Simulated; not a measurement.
# AsF+ (doublet): correlated methods under varied settings

What do other methods and options give for AsF+ (doublet) at this geometry, and how long do they take?

Method: the settings change from run to run; program: unnamed code, Gaussian basis.

16 further runs of the same task are left out: 7 that didn't finish, 9 set aside as unsound or not needed. Runs told in other sessions of the task aren't counted.

### 1 The system

The geometry is a PBE0/def2-TZVP stationary point (not a proven minimum) of the parent state, kept for this charge and spin. No spin-orbit coupling is included. The filled d shell of As may be among the frozen orbitals whatever the setting's name suggests.

2 atoms, charge 1, spin multiplicity 2.

Atoms are counted from 1 here; the program's logs count them from 0.

Bond lengths: F1–As2 1.741 Å.

Geometry (Å):

```xyz
2

F     0.0000    0.0000    0.0000
As    0.0000    0.0000    1.7412
```

### 2 NEVPT2(3,4)/cc-pVDZ

File in.yaml:

```yaml
crystal:
  periodic: [false, false, false]
  atoms:
    - {symbol: F, position_ang: [0.000000, 0.000000, 0.000000]}
    - {symbol: As, position_ang: [0.000000, 0.000000, 1.741200]}
basis:
  gaussian: {orbitals: cc-pVDZ}
total_charge: 1
magnetization: {spin_polarized: false, initial_magnetization: 1}
correlation: {method: sc_nevpt2, electrons: valence, active_space: {window: {electrons: 3, orbitals: 4}}}
accuracy: high
output: {forces: true}
```

Launch:

```
$ dft run in.yaml --threads 1 --pin off --events-out ev --progress --plain --max-ram 2393MiB
```

The log of the run, shortened:

```text
Functional definition: HF
  name "HF"
  cite "Fock, Z. Phys. 61, 126 (1930) doi:10.1007/BF01340294"
  parent pbe
[...]
745 factors; integrals over basis functions are off by at most 4.5e-9 eV
[...]
mean field -63491.26241142 eV, -2333.2608576964 hartree, gradient 1.4e-8 eV, S^2 0.750000; 3 other end points of the search recorded, 0 dependent functions left out
reference -63491.26241142 eV, -2333.2608576964 hartree; 21, 20 occupied and 20, 21 virtual orbitals, 745 factors
state -63491.97444509 eV, -2333.2870244512 hartree
state -63491.97444509 eV, -2333.2870244512 hartree; corrected -63498.79052984 eV, -2333.5375109454 hartree
state -63491.96558538 eV, -2333.2866988627 hartree
state -63491.96558538 eV, -2333.2866988627 hartree; corrected -63498.81960098 eV, -2333.5385792901 hartree
state -63491.96558538 eV, -2333.2866988627 hartree; corrected -63498.81960098 eV, -2333.5385792901 hartree
[...]
WARN: the results are in doubt because another end's mean lies 0.009 eV lower, and its corrected mean 0.029 eV higher
Total energy: -63498.81960098 eV, -2333.5385792901 hartree
Atom 0 at     0.000000     0.000000     0.000000 Å, force     0.000000    -0.000000     1.666208 eV/Å
Atom 1 at     0.000000     0.000000     1.741200 Å, force    -0.000000     0.000000    -1.666208 eV/Å
Dipole moment:     0.000000     0.000000     0.583998 e Å
In doubt: another end's mean lies 0.009 eV lower, and its corrected mean 0.029 eV higher
```

It took 7 s on 1 thread of Arm Neoverse V1, shared host.

From the report: 12 determinants; active occupations 1.97, 1.00, 0.03, 0.00. Mind the lines of doubt at the end of the log.

### 3 MP2 on ROHF/6-31G*

File in.yaml:

```yaml
crystal:
  periodic: [false, false, false]
  atoms:
    - {symbol: F, position_ang: [0.000000, 0.000000, 0.000000]}
    - {symbol: As, position_ang: [0.000000, 0.000000, 1.741200]}
basis:
  gaussian: {orbitals: "6-31G*"}
total_charge: 1
magnetization: {spin_polarized: false, initial_magnetization: 1}
correlation: {method: mp2, electrons: all}
```

Launched as before.

The log of the run, shortened:

```text
Functional definition: HF
  name "HF"
  cite "Fock, Z. Phys. 61, 126 (1930) doi:10.1007/BF01340294"
  parent pbe
[...]
456 factors; integrals over basis functions are off by at most 6.2e-4 eV
[...]
mean field -63484.09178412 eV, -2332.9973420036 hartree, gradient 2.4e-6 eV, S^2 0.750000; 4 other end points of the search recorded, 0 dependent functions left out
[...]
reference -63484.09178412 eV, -2332.9973420036 hartree; 21, 20 occupied and 29, 30 virtual orbitals, 456 factors
second order -12.87606111 eV of doubles, -0.07323298 eV of singles
Total energy: -63497.04107822 eV, -2333.4732197843 hartree
```

Run time: 2 s. Hardware: 1 thread of Arm Neoverse V1, shared host.

### 4 CCSDT(Q) on UHF/cc-pVDZ

File in.yaml:

```yaml
crystal:
  periodic: [false, false, false]
  atoms:
    - {symbol: F, position_ang: [0.000000, 0.000000, 0.000000]}
    - {symbol: As, position_ang: [0.000000, 0.000000, 1.741200]}
basis:
  gaussian: {orbitals: cc-pVDZ}
total_charge: 1
magnetization: {spin_polarized: true, initial_magnetization: 1}
correlation: {method: ccsdt_q, electrons: outside_noble_gas}
scf: {omitted_lower_state_checks: [cluster_reference]}
output: {forces: true}
```

The command is unchanged.

The log of the run, shortened:

```text
Functional definition: HF
  name "HF"
  cite "Fock, Z. Phys. 61, 126 (1930) doi:10.1007/BF01340294"
  parent pbe
[...]
747 factors; integrals over basis functions are off by at most 9.7e-8 eV
[...]
mean field -63491.37682259 eV, -2333.2650622293 hartree, gradient 5.0e-6 eV, S^2 0.761606; 7 other end points of the search recorded, 0 dependent functions left out
15 core orbitals not correlated: weight in the atoms' cores, before any rotation towards them, 0.999 or more for the frozen orbitals, at most 0.001 for the correlated occupied ones
reference -63491.37682259 eV, -2333.2650622293 hartree; 6, 5 occupied and 20, 21 virtual orbitals, 747 factors
second order -7.11766755 eV of doubles, -0.00000000 eV of singles
cycle   1  -7.04662743 eV  change    7.1e-2 eV  update   1.3e-1
[...]
cycle  21  -7.69827077 eV  change    4.9e-8 eV  update   6.5e-7
perturbative correction -0.02938530 eV, -0.0010798898 hartree
[...]
Total energy: -63499.10447866 eV, -2333.5490483519 hartree
Atom 0 at     0.000000     0.000000     0.000000 Å, force    -0.000000    -0.000000     1.126195 eV/Å
Atom 1 at     0.000000     0.000000     1.741200 Å, force    -0.000000    -0.000000    -1.126195 eV/Å
Dipole moment:    -0.000000     0.000000     0.551726 e Å
Checks for a lower state left out: cluster_reference
```

It took 59 s on 1 thread of Arm Neoverse V1, shared host; peak memory 0.67 GiB.

From the report: ⟨S²⟩ of the determinant 0.762 (pure doublet: 0.75); correlation -7.7277 eV; T1 0.030; largest double amplitude 0.08.

### 5 All runs side by side

Where basis and cores are those of an earlier UCCSDT(Q)/cc-pVDZ run (-63499.1045 eV), and the records show the same count of frozen orbitals and kind of state, the miss against it is given; a blank cell means that this couldn't be shown. † marks a result that the program doubts.

```
                  level         correlated  functions  energy (eV)  from UCCSDT(Q) (meV)  time
  NEVPT2(3,4)/cc-pVDZ †            valence         41  -63498.8196                         7 s
     MP2 on ROHF/6-31G*                all         50  -63497.0411                         2 s
CCSDT(Q) on UHF/cc-pVDZ  outside noble gas         41  -63499.1045                   0.0  59 s
```

### 6 Outcome

```
quantity                          value
    runs                              3
quickest        MP2 on ROHF/6-31G*, 2 s
 slowest  CCSDT(Q) on UHF/cc-pVDZ, 59 s
```

In words: CCSDT(Q) on UHF/cc-pVDZ took 29 times as long as MP2 on ROHF/6-31G*; the jobs differ in more than the method.
